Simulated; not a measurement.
**Nb3SiTe6: structure and electronic properties**

This session takes Nb3SiTe6 and sets out to find the equilibrium cell.

Method: DFT PBEsol, scalar-relativistic, plane waves, PAW.

**1. The starting structure**

Symmetry: Pnma, No. 62, orthorhombic system. The conventional cell has a = 6.419 Å, b = 14.941 Å, c = 11.638 Å, α = 90.00°, β = 90.00°, γ = 90.00°. Nb (site symmetry m) is surrounded by 6 Te at 2.81 to 2.89 Å and 1 Si at 2.84 Å. Nb (site symmetry m) has 1 Si at 2.73 Å and 6 Te at 2.76 to 2.96 Å and 1 Nb at 2.97 Å in its first shell of neighbours. Nb (site symmetry m) is surrounded by 6 Te at 2.84 to 2.96 Å and 2 Si at 2.84 to 2.85 Å and 1 Nb at 2.97 Å. Si (site symmetry m) has 4 Te at 2.72 to 2.76 Å and 4 Nb at 2.73 to 2.85 Å in its first shell of neighbours. Around Te (site symmetry 1) lie 3 Nb at 2.76 to 2.86 Å. Te (site symmetry 1) is surrounded by 1 Si at 2.76 Å and 3 Nb at 2.84 to 2.96 Å. Te (site symmetry 1) is surrounded by 1 Si at 2.72 Å and 3 Nb at 2.87 to 2.96 Å.

Coordinates:

```
Nb Si Te
1.0
     6.41853    0.00000    0.00000
     0.00000   14.94060    0.00000
     0.00000    0.00000   11.63839
Nb Si Te
12 4 24
Direct
  0.16701 0.25000 0.83596
  0.66701 0.25000 0.66404
  0.33299 0.75000 0.33596
  0.83299 0.75000 0.16404
  0.69778 0.25000 0.96626
  0.19778 0.25000 0.53374
  0.80222 0.75000 0.46626
  0.30222 0.75000 0.03374
  0.96840 0.25000 0.31187
  0.46840 0.25000 0.18813
  0.53160 0.75000 0.81187
  0.03160 0.75000 0.68813
  0.07538 0.25000 0.07480
  0.57538 0.25000 0.42520
  0.42462 0.75000 0.57479
  0.92462 0.75000 0.92521
  0.84904 0.37810 0.81680
  0.34904 0.12190 0.68320
  0.65096 0.62190 0.31680
  0.15096 0.87810 0.18320
  0.15096 0.62190 0.18320
  0.65096 0.87810 0.31680
  0.34904 0.37810 0.68320
  0.84904 0.12190 0.81680
  0.79580 0.37541 0.15515
  0.29580 0.12459 0.34485
  0.70420 0.62459 0.65515
  0.20420 0.87541 0.84485
  0.20420 0.62459 0.84485
  0.70420 0.87541 0.65515
  0.29580 0.37541 0.34485
  0.79580 0.12459 0.15515
  0.35631 0.37201 0.99783
  0.85631 0.12799 0.50217
  0.14369 0.62799 0.49783
  0.64369 0.87201 0.00217
  0.64369 0.62799 0.00217
  0.14369 0.87201 0.49783
  0.85631 0.37201 0.50217
  0.35631 0.12799 0.99783
```

Source of the structure: the Materials Project (structure only).

**2. Quick check of gap, pressure and forces**

input.yaml

```yaml
crystal:
  lattice:
    - [6.418526, 0.0, 0.0]
    - [0.0, 14.940604, 0.0]
    - [0.0, 0.0, 11.638389]
  atoms:
    - { symbol: Nb, position: [0.167012, 0.25, 0.83596] }
    - { symbol: Nb, position: [0.667012, 0.25, 0.66404] }
    - { symbol: Nb, position: [0.332988, 0.75, 0.33596] }
    - { symbol: Nb, position: [0.832988, 0.75, 0.16404] }
    - { symbol: Nb, position: [0.697784, 0.25, 0.966261] }
    - { symbol: Nb, position: [0.197784, 0.25, 0.533739] }
    - { symbol: Nb, position: [0.802216, 0.75, 0.466261] }
    - { symbol: Nb, position: [0.302216, 0.75, 0.033739] }
    - { symbol: Nb, position: [0.968399, 0.25, 0.31187] }
    - { symbol: Nb, position: [0.468399, 0.25, 0.18813] }
    - { symbol: Nb, position: [0.531601, 0.75, 0.81187] }
    - { symbol: Nb, position: [0.031601, 0.75, 0.68813] }
    - { symbol: Si, position: [0.075383, 0.25, 0.074795] }
    - { symbol: Si, position: [0.575383, 0.25, 0.425205] }
    - { symbol: Si, position: [0.424617, 0.75, 0.574795] }
    - { symbol: Si, position: [0.924617, 0.75, 0.925205] }
    - { symbol: Te, position: [0.849042, 0.378096, 0.816801] }
    - { symbol: Te, position: [0.349042, 0.121904, 0.683199] }
    - { symbol: Te, position: [0.650958, 0.621904, 0.316801] }
    - { symbol: Te, position: [0.150958, 0.878096, 0.183199] }
    - { symbol: Te, position: [0.150958, 0.621904, 0.183199] }
    - { symbol: Te, position: [0.650958, 0.878096, 0.316801] }
    - { symbol: Te, position: [0.349042, 0.378096, 0.683199] }
    - { symbol: Te, position: [0.849042, 0.121904, 0.816801] }
    - { symbol: Te, position: [0.795798, 0.375408, 0.155152] }
    - { symbol: Te, position: [0.295798, 0.124592, 0.344848] }
    - { symbol: Te, position: [0.704202, 0.624592, 0.655152] }
    - { symbol: Te, position: [0.204202, 0.875408, 0.844848] }
    - { symbol: Te, position: [0.204202, 0.624592, 0.844848] }
    - { symbol: Te, position: [0.704202, 0.875408, 0.655152] }
    - { symbol: Te, position: [0.295798, 0.375408, 0.344848] }
    - { symbol: Te, position: [0.795798, 0.124592, 0.155152] }
    - { symbol: Te, position: [0.356312, 0.372007, 0.997828] }
    - { symbol: Te, position: [0.856312, 0.127993, 0.502172] }
    - { symbol: Te, position: [0.143688, 0.627993, 0.497828] }
    - { symbol: Te, position: [0.643688, 0.872007, 0.002172] }
    - { symbol: Te, position: [0.643688, 0.627993, 0.002172] }
    - { symbol: Te, position: [0.143688, 0.872007, 0.497828] }
    - { symbol: Te, position: [0.856312, 0.372007, 0.502172] }
    - { symbol: Te, position: [0.356312, 0.127993, 0.997828] }
basis:
  ecutwfc: 420
kpoints:
  mp_grid: { grid: [4, 2, 2] }
hamiltonian:
  xc: pbesol
scf:
  occupations: { method: gaussian, width: 0.1 }
output:
  forces: true
  stress: true
  eigenvalues: true
```

Command:

```console
$ dft run input.yaml --threads 8 --pin off --max-ram 22528MiB --backend cpu --events-out ev --progress --plain --runs-dir out
```

The log of the run, shortened:

```text
[...]
SCF converged after 9 iterations
Free energy (F): -222087.623883 eV
[...]
E sigma→0 (E₀):  -222087.570533 eV
Entropy (-TS):   -0.106699 eV (-2.667 meV/atom)
Fermi energy:    9.839514 eV
[...]
--- Forces (eV/Å), atoms counted from 1 ---
  atom   1  Nb    -0.00899729     0.00000000     0.00223931
  atom   2  Nb    -0.00899729    -0.00000000    -0.00223931
  atom   3  Nb     0.00899729     0.00000000     0.00223931
  atom   4  Nb     0.00899729    -0.00000000    -0.00223931
  atom   5  Nb    -0.02204406    -0.00000000     0.08347563
  atom   6  Nb    -0.02204406    -0.00000000    -0.08347563
  atom   7  Nb     0.02204406     0.00000000     0.08347563
  atom   8  Nb     0.02204406     0.00000000    -0.08347563
[...]
--- Stress (GPa, compression-positive) ---
       -3.407260      -0.000000       0.000000
       -0.000000      -3.269893       0.000000
        0.000000       0.000000      -3.479960
  P = ⅓ Tr σ = -3.3857 GPa (-33.857 kbar)
--- Band table (eV; the first three rows and the last of 12) ---
[...]
```

It took 35 s on 8 threads of Intel Xeon Platinum 8375C at 2.90GHz (Ice Lake), shared host; peak memory 13 GiB.

The probe gives pressure -3.4 GPa, largest force 0.35 eV/Å, gap on this mesh none (metal). The gap decides the next run's mesh: 6×4×4 points.

(Part 1 of 3 ends here.)
